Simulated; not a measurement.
# In3Se: energy over two strains, part 2 of 2

How does the energy of In₃Se (Pm-3m, No. 221; 4 atoms in the cell) change over two coordinates at once? A grid of runs gives the map.

DFT PBEsol+D3(BJ), scalar-relativistic, plane waves, PAW. Earlier steps stand in the parts before.

## 9. The run at (−7.5 %, 3.75 %)

Input file input.yaml:

```yaml
crystal:
  lattice:
    - [4.7596874696, -0.1720368965, 0.0]
    - [-0.1720368965, 4.7596874696, 0.0]
    - [0.0, 0.0, 4.5876505731]
  atoms:
    - { symbol: In, position: [0.0, 0.5, 0.5] }
    - { symbol: In, position: [0.5, 0.0, 0.5] }
    - { symbol: In, position: [0.5, 0.5, 0.0] }
    - { symbol: Se, position: [0.0, 0.0, 0.0] }
basis:
  ecutwfc: 420
kpoints:
  mp_grid: { grid: [10, 10, 10] }
hamiltonian:
  xc: pbesol
  pseudopotentials: { kind: paw, paw: { folder: soft_1 } }
  dispersion: d3bj
scf:
  occupations: { method: gaussian, width: 0.15 }
output:
  forces: true
  stress: true
  eigenvalues: true
```

Launch:

```
$ dft run input.yaml --threads 2 --pin off --max-ram 4096MiB --backend cpu --events-out ev --progress --plain --runs-dir out
```

What it wrote, cut to the lines that bear on the results:

```text
[...]
SCF converged after 9 iterations
Free energy (F): -22002.428192 eV
[...]
E sigma→0 (E₀):  -22002.419755 eV
Entropy (-TS):   -0.016875 eV (-4.219 meV/atom)
Fermi energy:    9.610749 eV
[...]
--- Forces (eV/Å), atoms counted from 1 ---
  atom   1  In    -0.00000000     0.00000000    -0.00000000
  atom   2  In    -0.00000000     0.00000000     0.00000000
  atom   3  In    -0.00000000     0.00000000     0.00000000
  atom   4  Se     0.00000000     0.00000000    -0.00000000
[...]
--- Stress (GPa, compression-positive) ---
       -2.911259       0.520478      -0.000000
        0.520478      -2.911259      -0.000000
       -0.000000      -0.000000      -3.115167
  P = ⅓ Tr σ = -2.9792 GPa (-29.792 kbar)
--- Band table (eV; the first three rows and the last of 186) ---
[...]
```

It took 8.7 s on 2 threads of Intel Xeon 6975P-C (Granite Rapids), shared host; peak memory 0.73 GiB.

On the map this point reads 21 meV/atom.

## 10. Point (−7.5 %, −11.25 %)

Edit input.yaml of step 9 so:

```diff
@@ -2,4 +2,4 @@
   lattice:
-    - [4.7596874696, -0.1720368965, 0.0]
-    - [-0.1720368965, 4.7596874696, 0.0]
+    - [4.0715398836, -0.1720368965, 0.0]
+    - [-0.1720368965, 4.0715398836, 0.0]
     - [0.0, 0.0, 4.5876505731]
```

Launch:

```
$ dft run input.yaml --threads 2 --pin off --max-ram 4096MiB --backend cpu --events-out ev --progress --plain --runs-dir out
```

What it wrote, cut to the lines that bear on the results:

```text
[...]
SCF converged after 9 iterations
Free energy (F): -22001.274021 eV
[...]
E sigma→0 (E₀):  -22001.264227 eV
Entropy (-TS):   -0.019587 eV (-4.897 meV/atom)
Fermi energy:    14.779392 eV
[...]
--- Forces (eV/Å), atoms counted from 1 ---
  atom   1  In    -0.00000000    -0.00000000     0.00000000
  atom   2  In    -0.00000000    -0.00000000     0.00000000
  atom   3  In     0.00000000     0.00000000     0.00000000
  atom   4  Se     0.00000000     0.00000000     0.00000000
[...]
--- Stress (GPa, compression-positive) ---
       22.984963       5.698765      -0.000000
        5.698765      22.984963       0.000000
       -0.000000       0.000000      20.548513
  P = ⅓ Tr σ = 22.1728 GPa (221.728 kbar)
--- Band table (eV; the first three rows and the last of 186) ---
[...]
```

Wall time 6.8 s (2 threads of Intel Xeon 6975P-C (Granite Rapids), shared host); peak memory 0.64 GiB.

Energy on the map's scale: 310 meV/atom.

## 11. The run at (−7.5 %, −3.75 %)

Edit input.yaml of step 10 so:

```diff
@@ -2,4 +2,4 @@
   lattice:
-    - [4.0715398836, -0.1720368965, 0.0]
-    - [-0.1720368965, 4.0715398836, 0.0]
+    - [4.4156136766, -0.1720368965, 0.0]
+    - [-0.1720368965, 4.4156136766, 0.0]
     - [0.0, 0.0, 4.5876505731]
```

Launch:

```
$ dft run input.yaml --threads 2 --pin off --max-ram 4096MiB --backend cpu --events-out ev --progress --plain --runs-dir out
```

What it wrote, cut to the lines that bear on the results:

```text
Warning: <dir> the record states the generating functional pbe (its physics header spells it `PBE`), which answers neither for hamiltonian.xc's functional nor for the pbesol family's — results may be inconsistent (PPs are generated against a specific XC)
[...]
Warning: RAYON_NUM_THREADS=2 ignored (pool sized by the plan → 2); use --threads N
[...]
Pseudopotentials: kind: paw
Pseudopotential: In, paw, valence charge 13, recommended cutoff 420 eV (normal), <dir>
Pseudopotential: Se, paw, valence charge 16, recommended cutoff 420 eV (normal), <dir>
Functional definition: PBEsol
[...]
Crystal: 4 atoms, lattice volume = 89.313 Å³
Basis set: ecut = 420 eV, 1747 PW (Γ), exchange–correlation on 60×60×64 points (8 copies of the dense FFT grid, shifted against one another)
Bands: 33, of which v1, the nominal top of the filled ones, is band 28 counted from 1 (27 counted from 0)
Symmetry: 8 space group operations
Space group: Cmmm (ITA 65), of the structure as read, at distance tolerance 4.5e-5 Å
k-points: 186 of 1000
[...]
SCF iter   1: F=—  HF=-22003.779706 eV  |F-HF|=—  |Δ(HF+E_count)|=         —  Δρ=4.60e-2  dr2=5.17e0  ethr=3.10e-3  ⟨swp⟩=7.1  Hψ=25578  notcnv=0
[...]
SCF iter   9: F=-22002.373878 eV  HF=-22002.373878 eV  |F-HF|=1.20e-8  |Δ(HF+E_count)|=   6.48e-8  Δρ=4.05e-6  dr2=1.88e-8  ethr=1.82e-10  ⟨swp⟩=8.8  Hψ=29711  notcnv=0
[...]
SCF converged after 9 iterations
Free energy (F): -22002.373878 eV
[...]
E sigma→0 (E₀):  -22002.366544 eV
Entropy (-TS):   -0.014668 eV (-3.667 meV/atom)
Fermi energy:    11.892627 eV
[...]
--- Forces (eV/Å), atoms counted from 1 ---
  atom   1  In     0.00000000     0.00000000     0.00000000
  atom   2  In     0.00000000     0.00000000     0.00000000
  atom   3  In     0.00000000     0.00000000     0.00000000
  atom   4  Se    -0.00000000    -0.00000000     0.00000000
[...]
--- Stress (GPa, compression-positive) ---
        5.337588       1.898625       0.000000
        1.898625       5.337588       0.000000
        0.000000       0.000000       4.085493
  P = ⅓ Tr σ = 4.9202 GPa (49.202 kbar)
--- Band table (eV; the first three rows and the last of 186) ---
[...]
```

Wall time 7.2 s (2 threads of Intel Xeon 6975P-C (Granite Rapids), shared host); peak memory 0.69 GiB.

On the map this point reads 35 meV/atom.

## 12. Energy over the grid

45 points were computed, 36 more follow by symmetry. Energies in meV/atom, from the relaxed crystal:

```csv
"equal normal strain along x and y (%) ↓, engineering shear strain xy (%) →",−30.0,−22.5,−15.0,−7.5,0.0,7.5,15.0,22.5,30.0
15.00,207,217,229,234,236,234,229,217,207
11.25,136,134,140,144,145,144,140,134,136
7.50,95,75,71,70,70,70,71,75,95
3.75,98,50,29,21,19,21,29,50,98
0.00,155,71,25,5,0,5,25,71,155
−3.75,288,154,74,35,24,35,74,154,288
−7.50,534,319,195,130,110,130,195,319,534
−11.25,956,611,412,310,277,310,412,611,956
−15.00,1646,1102,780,614,561,614,780,1102,1646
```

On the same grid, pressure (GPa):

```csv
"equal normal strain along x and y (%) ↓, engineering shear strain xy (%) →",−30.0,−22.5,−15.0,−7.5,0.0,7.5,15.0,22.5,30.0
15.00,−7,−7,−7,−7,−7,−7,−7,−7,−7
11.25,−5,−6,−6,−6,−6,−6,−6,−6,−5
7.50,−3,−4,−5,−5,−5,−5,−5,−4,−3
3.75,0,−2,−3,−3,−3,−3,−3,−2,0
0.00,4,2,1,0,0,0,1,2,4
−3.75,11,8,6,5,5,5,6,8,11
−7.50,22,17,13,12,11,12,13,17,22
−11.25,39,30,25,22,21,22,25,30,39
−15.00,65,51,42,38,36,38,42,51,65
```

## 13. What came out

This closing draws on all 2 parts.

```
              quantity                                                                       value
          lowest point                                                 (0.0 %, 0.00 %), 0 meV/atom
highest computed point                         (−30.0 %, −15.00 %), 1646 meV/atom above the lowest
        pressure (GPa)  −7 at (0.0 %, 15.00 %) to 65 at (−30.0 %, −15.00 %); 0 at the lowest point
   time for all points                                           6.4 min on 2 threads, shared host
```

In words: The lowest computed point is at (0.0 %, 0.00 %), which is the relaxed crystal itself. The grid shows no well of another kind. The highest computed point, (−30.0 %, −15.00 %), lies 1646 meV/atom above the lowest. Round the minimum the two coordinates are nearly uncoupled. The curvatures of the interpolated surface at the minimum, over the volume, give stiffnesses of about 11 and 200 GPa for the two patterns (per unit amplitude as drawn, so not the usual moduli); on a grid this wide they are rough. Spin polarisation is off in the runs that give these values; a magnetic solution could lie lower.
